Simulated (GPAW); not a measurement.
Write an ASE script for GPAW 26.7.0 that does the following.

| Quantity | Value |
| --- | --- |
| Task | single point |
| Functional | PBE |
| Potentials or basis | GPAW PAW data sets (gpaw-data 1.2.1) |
| Cutoff | 800 eV |
| Basis | pw |
| k mesh | 9 × 9 × 7 |
| Occupations | fermi-dirac, width 0.05 eV |
| Spin | no spin polarisation |
| Maxiter | 150 |

The system is MgSi.

```
CELL_PARAMETERS angstrom
2.90839 0.00000 0.00000
0.00000 2.90839 0.00000
0.00000 0.00000 4.10343
ATOMIC_POSITIONS crystal
Si 0.50000 0.50000 0.50000
Mg 0.00000 0.00000 0.00000
```

The cell comes from a database or a generator and needn't be the stable form of this composition.

One way to write it, as run:

run.py

```python
from ase import Atoms
from ase.dft.bandgap import bandgap
from ase.io import write
from ase.units import GPa
from gpaw import GPAW, PW

atoms = Atoms(['Si', 'Mg'],
              cell=[[2.908394, 0.0, 0.0],
                    [0.0, 2.908394, 0.0],
                    [0.0, 0.0, 4.103427]],
              scaled_positions=[[0.5, 0.5, 0.5],
                                [0.0, 0.0, 0.0]],
              pbc=True)

calc = GPAW(mode=PW(800),
            xc='PBE',
            kpts={'size': (9, 9, 7), 'gamma': True},
            occupations={'name': 'fermi-dirac', 'width': 0.05},
            nbands=15,
            convergence={'density': 1e-05, 'energy': 1e-05},
            maxiter=150,
            txt='gpaw.txt')
atoms.calc = calc
energy = atoms.get_potential_energy()
forces = atoms.get_forces()
stress = atoms.get_stress()
calc.write('gs.gpw')
write('result.traj', atoms)
print(f'Energy: {energy:.6f} eV')
print('Forces (eV/A):')
print(forces.round(4))
print('Stress (GPa):', (stress / GPa).round(3))
print('Fermi level:', round(calc.get_fermi_level(), 4), 'eV')
print(f'Gap: {bandgap(calc)[0]:.4f} eV, direct: {bandgap(calc, direct=True)[0]:.4f} eV')
```

Potentials or basis: GPAW PAW data sets (gpaw-data 1.2.1), pw.

Command:

```bash
$ OMP_NUM_THREADS=1 python run.py
```

It gave:

```yaml
Pressure: 0.0 GPa
Band_gap_on_the_k_mesh: none (metal or under the smearing width)
```

Caveat: the density grid can change from cell to cell, which puts small steps into energies and stress.

Wall time 22 s on 1 thread of Arm Neoverse V1 (shared host), peak memory 0.18 GiB.
